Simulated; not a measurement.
# NiSb2: magnetic order and moments

The task, for NiSb2: make a base run at the listed cell, then find which magnetic order is lowest, then follow the energy without spin against volume.

Program: an electronic-structure code. Level of theory: DFT PBEsol, scalar-relativistic, plane waves, PAW. These are calculated values, not measurements.

## 1. The starting structure

The structure is orthorhombic, space group Pnnm (No. 58). The conventional cell has a = 5.182 Å, b = 6.317 Å, c = 3.840 Å, α = 90.00°, β = 90.00°, γ = 90.00°. Ni (site symmetry 2/m) is surrounded by 6 Sb at 2.54 to 2.57 Å. Around Sb (site symmetry m) lie 3 Ni at 2.54 to 2.57 Å and 1 Sb at 2.88 Å.

Structure file:

```cif
data_structure
_symmetry_space_group_name_H-M 'P 1'
_symmetry_Int_Tables_number 1
_cell_length_a 5.1823
_cell_length_b 6.3168
_cell_length_c 3.8403
_cell_angle_alpha 90.000
_cell_angle_beta 90.000
_cell_angle_gamma 90.000
_cell_volume 125.71
loop_
_atom_site_label
_atom_site_type_symbol
_atom_site_fract_x
_atom_site_fract_y
_atom_site_fract_z
_atom_site_occupancy
Ni1 Ni 0.00000 0.00000 0.00000 1
Ni2 Ni 0.50000 0.50000 0.50000 1
Sb1 Sb 0.21890 0.35930 0.00000 1
Sb2 Sb 0.78110 0.64070 0.00000 1
Sb3 Sb 0.71890 0.14070 0.50000 1
Sb4 Sb 0.28110 0.85930 0.50000 1
```

Source of the structure: the Crystallography Open Database. It is taken as it stands there.

## 2. Quick check of gap, pressure and forces

Contents of input.yaml:

```yaml
crystal:
  lattice:
    - [5.1823, 0.0, 0.0]
    - [0.0, 6.3168, 0.0]
    - [0.0, 0.0, 3.8403]
  atoms:
    - { symbol: Ni, position: [0.0, 0.0, 0.0], spin: 2.0 }
    - { symbol: Ni, position: [0.5, 0.5, 0.5], spin: 2.0 }
    - { symbol: Sb, position: [0.2189, 0.3593, 0.0] }
    - { symbol: Sb, position: [0.7811, 0.6407, 0.0] }
    - { symbol: Sb, position: [0.7189, 0.1407, 0.5] }
    - { symbol: Sb, position: [0.2811, 0.8593, 0.5] }
basis:
  ecutwfc: 420
kpoints:
  mp_grid: { grid: [4, 4, 6] }
hamiltonian:
  xc: pbesol
scf:
  occupations: { method: gaussian, width: 0.1 }
output:
  forces: true
  stress: true
  eigenvalues: true
  populations: true
magnetization:
  spin_polarized: true
```

The run is started by

```console
$ dft run input.yaml --threads 1 --pin off --max-ram 2560MiB --backend cpu --events-out ev --progress --plain --runs-dir out
```

Standard output, shortened:

```text
[...]
WARN: the starting moments were not kept: the SCF closed with an absolute magnetisation of 1.1e-5 μB, where they sum to 4 μB in size (2 sites). That is at most 0.1 of that sum. Measured as dr2_m measures the in/out step, that magnetisation stands 5.1e-11 eV from none, at or under the [...]
SCF converged after 12 iterations
Magnetization: 0.0000 μB (48.0000 up, 48.0000 down)
Absolute magnetization: 0.0000 μB (∫|ρ↑−ρ↓|, with the PAW one-centre terms)
Spin contamination: 0.0000 ħ² per cell (⟨S²⟩ above its minimum at these occupations)
Per-site moments (μB) at R_I (Å): [(2.062619316730513e-6, 1.0466515115321648), (2.0626193161038087e-6, 1.0466515115321646), (5.5236801044564554e-8, 1.0466515115321648), (5.523680084490868e-8, 1.0466515115321648), (5.5236800683754055e-8, 1.0466515115321648), (5.5236800797196734e-8, [...]
Free energy (F): -37243.673073 eV
[...]
E sigma→0 (E₀):  -37243.666416 eV
Entropy (-TS):   -0.013314 eV (-2.219 meV/atom)
Fermi energy:    12.879304 eV
[...]
--- Forces (eV/Å), atoms counted from 1 ---
  atom   1  Ni    -0.00000000     0.00000000     0.00000000
  atom   2  Ni     0.00000000     0.00000000     0.00000000
  atom   3  Sb     0.05382152    -0.09484989     0.00000000
  atom   4  Sb    -0.05382152     0.09484989     0.00000000
  atom   5  Sb     0.05382152     0.09484989     0.00000000
  atom   6  Sb    -0.05382152    -0.09484989     0.00000000
[...]
--- Stress (GPa, compression-positive) ---
       -1.263949       0.000000       0.000000
        0.000000      -1.669176       0.000000
        0.000000       0.000000      -1.523662
  P = ⅓ Tr σ = -1.4856 GPa (-14.856 kbar)
--- Band table (eV; the first three rows and the last of 72) ---
[...]
--- Löwdin populations: 6 sites ---
  site symbol       q [e]    m [muB]
     0     Ni     17.6123     0.0000
     1     Ni     17.6123     0.0000
     2     Sb     15.0521     0.0000
     3     Sb     15.0521     0.0000
     4     Sb     15.0521     0.0000
     5     Sb     15.0521     0.0000
  spilling = 0.005905 (of n_electrons = 96.000000)
```

Wall time 68 s (1 thread of Arm Neoverse V1, shared host); peak memory 0.65 GiB.

Per atom:

```csv
atom,Löwdin electrons
Ni1,17.61
Ni2,17.61
Sb3,15.05
Sb4,15.05
Sb5,15.05
Sb6,15.05
```

The Löwdin counts miss 0.57 of the 96 electrons, which the atomic orbitals do not span, so they are no charges.

From the probe: pressure -1.5 GPa, largest force 0.11 eV/Å, gap on this mesh none (metal). By this gap the next run takes a mesh of 8×6×10.

## 3. Base run on a denser mesh

Edit input.yaml of step 2 so:

```diff
@@ -6,4 +6,4 @@
   atoms:
-    - { symbol: Ni, position: [0.0, 0.0, 0.0], spin: 2.0 }
-    - { symbol: Ni, position: [0.5, 0.5, 0.5], spin: 2.0 }
+    - { symbol: Ni, position: [0.0, 0.0, 0.0] }
+    - { symbol: Ni, position: [0.5, 0.5, 0.5] }
     - { symbol: Sb, position: [0.2189, 0.3593, 0.0] }
@@ -15,3 +15,3 @@
 kpoints:
-  mp_grid: { grid: [4, 4, 6] }
+  mp_grid: { grid: [8, 6, 10] }
 hamiltonian:
@@ -25,3 +25,5 @@
   populations: true
-magnetization:
-  spin_polarized: true
+  write_density: true
+  write_potential: true
+  elf: true
+  volumetric_format: npy
```

The run is started by

```console
$ dft run input.yaml --threads 1 --pin off --max-ram 2560MiB --backend cpu --events-out ev --progress --plain --runs-dir out
```

Standard output:

```text
Warning: RAYON_NUM_THREADS=1 ignored (pool sized by the plan → 1); use --threads N
Engine: dft, aarch64-unknown-linux-gnu
Pseudopotentials: kind: paw
Pseudopotential: Ni, paw, valence charge 18, recommended cutoff 420 eV (normal), Ni.paw
Pseudopotential: Sb, paw, valence charge 15, recommended cutoff 420 eV (normal), Sb.paw
Functional definition: PBEsol
  exchange = pbesol_x
  correlation = pbesol_c
Crystal: 6 atoms, lattice volume = 125.714 Å³
Basis set: ecut = 420 eV, 2457 PW (Γ), exchange–correlation on 72×90×54 points (8 copies of the dense FFT grid, shifted against one another)
Bands: 58, of which v1, the nominal top of the filled ones, is band 48 counted from 1 (47 counted from 0)
Symmetry: 8 space group operations
Space group: Pnnm (ITA 58), of the structure as read, at distance tolerance 5.0e-5 Å
k-points: 120 of 480
Non-local potential: Ni, projectors of the file, l = 0: 3, l = 1: 2, l = 2: 3, l = 3: 1
Non-local potential: Sb, projectors of the file, l = 0: 2, l = 1: 2, l = 2: 2, l = 3: 2
PAW form: soft (Blöchl's): semilocal exchange-correlation on the pseudo side does not see the compensation charge
PAW frozen core: Ni, regenerated for the run's functional, and the local potential with it (the file was generated under x = pbe(κ = 0.804, μ = 0.2195149727645171), c = pbe(β = 0.06672455060314922))
PAW frozen core: Sb, regenerated for the run's functional, and the local potential with it (the file was generated under x = pbe(κ = 0.804, μ = 0.2195149727645171), c = pbe(β = 0.06672455060314922))
PAW one-centre angular grid: Ni, 590 points (default); XC on 64 Gauss nodes
PAW one-centre angular grid: Sb, 590 points (default); XC on 64 Gauss nodes
Initial density: superposition of atomic densities (neutral atoms: chi_scale 0, normalization atom), corrected by the library's trained network
Initial wavefunctions: pseudopotential atomic-orbital guess
Functional: x = pbesol(κ = 0.804, μ = 0.12345679012345678), c = pbesol(β = 0.046)
SCF iter   1: F=—  HF=-37243.713003 eV  |F-HF|=—  |Δ(HF+E_count)|=         —  Δρ=1.64e-2  dr2=2.36e-1  ethr=1.77e-3  ⟨swp⟩=7.5  Hψ=27222  notcnv=0  defer=61
preconditioner: auto → Kerker (q_TF=auto, 2.608 Å⁻¹)  [metal: Δε(μ)=0.012 eV  Ē_g=20.119 eV  σ=0.100 eV  W_gap=0.07  n_scr=38 (ndim 8)  ℏωp=29.6 eV  f_vac=0.002  D(μ)=2.82/eV (n_scr^D=16)]
SCF iter   2: F=—  HF=-37243.693844 eV  |F-HF|=—  |Δ(HF+E_count)|=   1.92e-2  Δρ=5.03e-3  dr2=2.73e-2  ethr=2.46e-4  ⟨swp⟩=2.0  Hψ=8712  notcnv=0  defer=181
SCF iter   3: F=—  HF=-37243.691651 eV  |F-HF|=—  |Δ(HF+E_count)|=   2.19e-3  Δρ=1.22e-3  dr2=2.57e-3  ethr=2.85e-5  ⟨swp⟩=1.0  Hψ=6526  notcnv=0  defer=181
SCF iter   4: F=—  HF=-37243.691408 eV  |F-HF|=—  |Δ(HF+E_count)|=   2.43e-4  Δρ=2.08e-4  dr2=9.39e-5  ethr=2.67e-6  ⟨swp⟩=2.0  Hψ=7697  notcnv=0  defer=181
SCF iter   5: F=—  HF=-37243.691405 eV  |F-HF|=—  |Δ(HF+E_count)|=   2.87e-6  Δρ=7.16e-5  dr2=1.10e-5  ethr=9.78e-8  ⟨swp⟩=2.1  Hψ=11303  notcnv=0  defer=181
SCF iter   6: F=—  HF=-37243.691403 eV  |F-HF|=—  |Δ(HF+E_count)|=   2.48e-6  Δρ=3.08e-5  dr2=1.63e-6  ethr=1.14e-8  ⟨swp⟩=2.2  Hψ=10983  notcnv=0  defer=181
SCF iter   7: F=—  HF=-37243.691403 eV  |F-HF|=—  |Δ(HF+E_count)|=   2.00e-8  Δρ=7.85e-6  dr2=1.12e-7  ethr=1.69e-9  ⟨swp⟩=2.0  Hψ=9439  notcnv=0  defer=181
SCF iter   8: F=-37243.691403 eV  HF=-37243.691403 eV  |F-HF|=1.21e-8  |Δ(HF+E_count)|=   1.69e-9  Δρ=4.07e-6  dr2=2.46e-8  ethr=1.04e-10  ⟨swp⟩=13.2  Hψ=47126  notcnv=0
SCF 1 converged in 8 iterations: F = -37243.691403 eV  dr2 = 2.46e-8
SCF converged after 8 iterations
Free energy (F): -37243.691403 eV
Harris-Foulkes:  -37243.691403 eV  (|F-HF|=1.21e-8)
Internal energy: -37243.676493 eV  (E = F + TS)
E sigma→0 (E₀):  -37243.683948 eV
Entropy (-TS):   -0.014909 eV (-2.485 meV/atom)
Fermi energy:    12.881061 eV
--- Per-component energies (eV) ---
  E_band       = -1262.083509
  E_kinetic    = 1403.336938
  E_local      = -14926.814048  (includes V_loc(G=0)·N_el)
  E_nonlocal   = 2735.871407
  E_hartree    = 6586.389945
  E_xc         = -721.575623
  E_vxc        = -608.910911  (∫ρ·V_xc dr)
  E_paw        = -21196.852988  (= ΣΔE_a)
  E_vpaw       = -3038.339907  (= ΣTr[D̂ρ^β])
  E_aug_tail   = 0.000974  (compensation charges beyond the density's cutoff)
  E_ewald      = -11125.755105
  E_core_change = 1.722006  (= ΣΔE_core)
  E_smearing   = -0.014909  (= −TS)
  E_closure    = -0.000000  (closes the sum)
  Σ components = -37243.691403   (vs F -37243.691403, Δ=0.00e0)
--- Forces (eV/Å), atoms counted from 1 ---
  atom   1  Ni    -0.00000000     0.00000000     0.00000000
  atom   2  Ni     0.00000000     0.00000000     0.00000000
  atom   3  Sb     0.07526893    -0.07654698     0.00000000
  atom   4  Sb    -0.07526893     0.07654698     0.00000000
  atom   5  Sb     0.07526893     0.07654698     0.00000000
  atom   6  Sb    -0.07526893    -0.07654698     0.00000000
  max |Σ_I F_I| component: 0.00e0 eV/Å
--- Stress (GPa, compression-positive) ---
       -1.142673       0.000000       0.000000
        0.000000      -1.812422       0.000000
        0.000000       0.000000      -1.398241
  P = ⅓ Tr σ = -1.4511 GPa (-14.511 kbar)
--- Band table (eV; the first three rows and the last of 120) ---
  k-point 0: bands = ["-90.3290", "-90.3290", "-50.9313", "-50.9312", "-50.8767", "-50.8767", "-50.8372", "-50.8371", "-16.1751", "-16.1661", "-16.1089", "-16.0921", "-16.0721", "-16.0688", "-16.0638", "-16.0610", "-16.0457", "-16.0407", "-16.0395", "-16.0332", "-16.0282", "-16.0230", "-16.0225", "-16.0181", "-16.0145", "-16.0125", "-16.0031", "-15.9879", "0.1738", "3.2751", "3.6355", "4.8406", "6.9283", "8.3446", "9.2348", "9.8680", "10.0263", "10.1064", "10.3715", "10.5749", "10.7167", "10.7215", "10.7560", "10.8489", "10.8752", "11.2439", "11.6773", "12.5623", "14.3760", "15.6574", "15.7527", "16.1116", "16.3580", "16.5716", "18.0968", "18.3081", "19.0792", "19.4390"]
  k-point 1: bands = ["-90.3290", "-90.3290", "-50.9313", "-50.9312", "-50.8768", "-50.8767", "-50.8372", "-50.8371", "-16.1746", "-16.1664", "-16.1084", "-16.0918", "-16.0728", "-16.0715", "-16.0633", "-16.0580", "-16.0460", "-16.0401", "-16.0390", "-16.0319", "-16.0282", "-16.0246", "-16.0243", "-16.0168", "-16.0144", "-16.0089", "-16.0041", "-15.9879", "0.2674", "3.3009", "3.7056", "4.8737", "7.0196", "8.3323", "9.2718", "9.6665", "9.8292", "9.9987", "10.3931", "10.5240", "10.6774", "10.7397", "10.7480", "10.8319", "10.9466", "11.3940", "11.4959", "12.7536", "13.7193", "14.6156", "15.6961", "15.9463", "16.7684", "16.9703", "17.8250", "18.0840", "18.3880", "20.4339"]
  k-point 2: bands = ["-90.3290", "-90.3290", "-50.9313", "-50.9312", "-50.8769", "-50.8768", "-50.8371", "-50.8371", "-16.1731", "-16.1671", "-16.1066", "-16.0909", "-16.0768", "-16.0747", "-16.0619", "-16.0522", "-16.0468", "-16.0383", "-16.0381", "-16.0327", "-16.0289", "-16.0286", "-16.0203", "-16.0145", "-16.0137", "-16.0068", "-16.0034", "-15.9882", "0.5443", "3.3337", "3.9078", "4.9570", "7.2641", "8.1703", "9.3519", "9.3638", "9.3656", "9.7431", "10.4301", "10.5458", "10.6468", "10.7323", "10.8288", "10.8923", "11.0668", "11.1567", "11.4336", "12.7339", "13.0327", "13.6939", "14.3288", "15.7622", "16.6032", "16.8215", "17.4161", "18.5523", "18.9807", "19.6821"]
  k-point 119: bands = ["-90.3290", "-90.3290", "-50.9312", "-50.9312", "-50.8771", "-50.8771", "-50.8371", "-50.8371", "-16.1657", "-16.1657", "-16.0927", "-16.0927", "-16.0925", "-16.0925", "-16.0567", "-16.0567", "-16.0435", "-16.0435", "-16.0296", "-16.0296", "-16.0216", "-16.0216", "-16.0112", "-16.0112", "-16.0094", "-16.0094", "-15.9965", "-15.9965", "3.1383", "3.1383", "3.8986", "3.8986", "7.0795", "7.0795", "7.5515", "7.5515", "9.9279", "9.9279", "10.3066", "10.3066", "10.6537", "10.6537", "10.8950", "10.8950", "10.9252", "10.9252", "12.5360", "12.5360", "14.4084", "14.4084", "15.0577", "15.0577", "15.2404", "15.2404", "18.4235", "18.4235", "18.7479", "18.7479"]
--- Löwdin populations: 6 sites ---
  site symbol       q [e]
     0     Ni     17.6119
     1     Ni     17.6119
     2     Sb     15.0523
     3     Sb     15.0523
     4     Sb     15.0523
     5     Sb     15.0523
  spilling = 0.005904 (of n_electrons = 96.000000)
```

Wall time 82 s (1 thread of Arm Neoverse V1, shared host); peak memory 0.77 GiB.

By site:

```csv
atom,Löwdin electrons
Ni1,17.61
Ni2,17.61
Sb3,15.05
Sb4,15.05
Sb5,15.05
Sb6,15.05
```

The Löwdin counts miss 0.57 of the 96 electrons, which the atomic orbitals do not span, so they are no charges.

Density in a lattice plane of the grid's cell (edges 5.18 and 6.32 Å, at 0.000 of the third edge), which holds Ni and Sb.

Values in e/Å³, 12 rows by 10 columns:
```
 8.00  1.87  0.26  0.12  0.06  0.04  0.06  0.12  0.28  1.80
 0.41  0.25  0.15  0.10  0.06  0.06  0.11  0.25  0.39  0.43
 0.26  0.13  0.08  0.06  0.06  0.10  0.30  1.07  1.81  0.75
 0.34  0.12  0.07  0.06  0.07  0.15  0.63  7.12 17.42  2.85
 0.37  0.20  0.16  0.14  0.12  0.17  0.54  4.32 10.08  1.91
 0.36  0.48  0.73  0.54  0.25  0.16  0.25  0.54  0.73  0.48
 0.37  1.91 10.08  4.32  0.54  0.17  0.12  0.14  0.16  0.20
 0.34  2.85 17.42  7.12  0.63  0.15  0.07  0.06  0.07  0.12
 0.26  0.75  1.81  1.07  0.30  0.10  0.06  0.06  0.08  0.13
 0.41  0.43  0.39  0.25  0.11  0.06  0.06  0.10  0.15  0.25
 8.00  1.80  0.28  0.12  0.06  0.04  0.06  0.12  0.26  1.87
60.59  8.72  0.37  0.11  0.05  0.05  0.05  0.11  0.37  8.72
```
Columns run along the first of these edges and rows up along the second, over one cell in 10 and 12 even steps from the bottom left corner. Atoms in the plane (fractional): Ni at (0.00, 0.00), Sb at (0.22, 0.36), Sb at (0.78, 0.64).

ELF in the same plane.

Ten even steps from ' ' (0.00) to '@' (0.73):
```
##**==::::----::..      ..::----::::==++
------::------::..      ..--======::::--
::::::--------::..    ..--++********==--
==--------::::........--==++++++++****++
**==--::......    ..::==++++==----====++
++==::..        ....--++====..    ..--==
++++--....    ....::==++==::        ::==
++**++==--::::::::::==++==--        ::==
%%%%##++++======------======--....::==++
@@%%++==============--==============++%%
%%++==::....--======------======++++##%%
++==::        --==++==::::::::::--==++**
++==::        ::==++==::....    ....--++
++==--..    ..====++--....        ..::==
**++====----==++++==::..    ......::--==
==++****++++++++==--........::::--------
::--==********++--..    ..::--------::::
----::::======--..      ..::------::----
##++==::::----::..      ..::----::::==**
@@##++--::----::..      ..::----::--++##
```
Columns run along the first of these edges and rows up along the second, over one cell in 20 and 20 even steps from the bottom left corner. Atoms in the plane (fractional): Ni at (0.00, 0.00), Sb at (0.22, 0.36), Sb at (0.78, 0.64).

Both are smooth fields of the valence electrons: close to the nuclei they are not physical.

The highest ELF values outside the cores: 0.69 on the Sb–Sb line, 1.4 Å from Sb; 0.54 on the Sb–Ni line, 1.3 Å from Sb; 0.53 between the atoms, 1.3 Å from Sb.

Result: -6207.2807 eV/atom at zero smearing, pressure -1.45 GPa, largest force 0.107 eV/Å and no gap on the mesh.

## 4. Magnetic start: large parallel starting moments

Edit input.yaml of step 3 so:

```diff
@@ -6,4 +6,4 @@
   atoms:
-    - { symbol: Ni, position: [0.0, 0.0, 0.0] }
-    - { symbol: Ni, position: [0.5, 0.5, 0.5] }
+    - { symbol: Ni, position: [0.0, 0.0, 0.0], spin: 3.5 }
+    - { symbol: Ni, position: [0.5, 0.5, 0.5], spin: 3.5 }
     - { symbol: Sb, position: [0.2189, 0.3593, 0.0] }
@@ -20,2 +20,3 @@
   occupations: { method: gaussian, width: 0.1 }
+  lower_state_search: "off"
 output:
@@ -25,5 +26,3 @@
   populations: true
-  write_density: true
-  write_potential: true
-  elf: true
-  volumetric_format: npy
+magnetization:
+  spin_polarized: true
```

The run is started by

```console
$ dft run input.yaml --threads 1 --pin off --max-ram 2560MiB --backend cpu --events-out ev --progress --plain --runs-dir out
```

Standard output, shortened:

```text
Warning: RAYON_NUM_THREADS=1 ignored (pool sized by the plan → 1); use --threads N
[...]
Pseudopotentials: kind: paw
Pseudopotential: Ni, paw, valence charge 18, recommended cutoff 420 eV (normal), Ni.paw
Pseudopotential: Sb, paw, valence charge 15, recommended cutoff 420 eV (normal), Sb.paw
Functional definition: PBEsol
[...]
Crystal: 6 atoms, lattice volume = 125.714 Å³
Basis set: ecut = 420 eV, 2457 PW (Γ), exchange–correlation on 72×90×54 points (8 copies of the dense FFT grid, shifted against one another)
Bands: 62, of which v1, the nominal top of the filled ones, is band 48 counted from 1 (47 counted from 0)
Symmetry: 8 space group operations
Space group: Pnnm (ITA 58), of the structure as read, at distance tolerance 5.0e-5 Å
Magnetic group: BNS 58.393 (UNI 491), of the structure as read, at distance tolerance 5.0e-5 Å
k-points: 120 of 480
[...]
Starting moments: Σ|m| = 7 μB on 2 of 6 sites
[...]
WARN: the starting moments were not kept: the SCF closed with an absolute magnetisation of 1.1e-5 μB, where they sum to 7 μB in size (2 sites). That is at most 0.1 of that sum. Measured as dr2_m measures the in/out step, that magnetisation stands 5.8e-11 eV from none, at or under the [...]
Free energy (F): -37243.691403 eV
[...]
E sigma→0 (E₀):  -37243.683948 eV
Entropy (-TS):   -0.014909 eV (-2.485 meV/atom)
Fermi energy:    12.881055 eV
[...]
--- Forces (eV/Å), atoms counted from 1 ---
  atom   1  Ni     0.00000000     0.00000000     0.00000000
  atom   2  Ni     0.00000000     0.00000000     0.00000000
  atom   3  Sb     0.07525974    -0.07654216     0.00000000
  atom   4  Sb    -0.07525974     0.07654216     0.00000000
  atom   5  Sb     0.07525974     0.07654216     0.00000000
  atom   6  Sb    -0.07525974    -0.07654216     0.00000000
[...]
--- Stress (GPa, compression-positive) ---
       -1.142719       0.000000       0.000000
        0.000000      -1.812683       0.000000
        0.000000       0.000000      -1.398337
  P = ⅓ Tr σ = -1.4512 GPa (-14.512 kbar)
--- Band table (eV; the first three rows and the last of 240) ---
[...]
--- Löwdin populations: 6 sites ---
  site symbol       q [e]    m [muB]
     0     Ni     17.6119    -0.0000
     1     Ni     17.6119    -0.0000
     2     Sb     15.0524    -0.0000
     3     Sb     15.0524    -0.0000
     4     Sb     15.0524    -0.0000
     5     Sb     15.0524    -0.0000
  spilling = 0.005904 (of n_electrons = 96.000000)
```

Run time: 4.8 min. Hardware: 1 thread of Arm Neoverse V1, shared host; peak memory 1.2 GiB.

Read-out: -6207.2807 eV/atom at zero smearing, pressure -1.45 GPa, largest force 0.107 eV/Å and no gap on the mesh. The moments have vanished. The log warns that the starting moments were lost.

(Continued in part 2 of 2.)
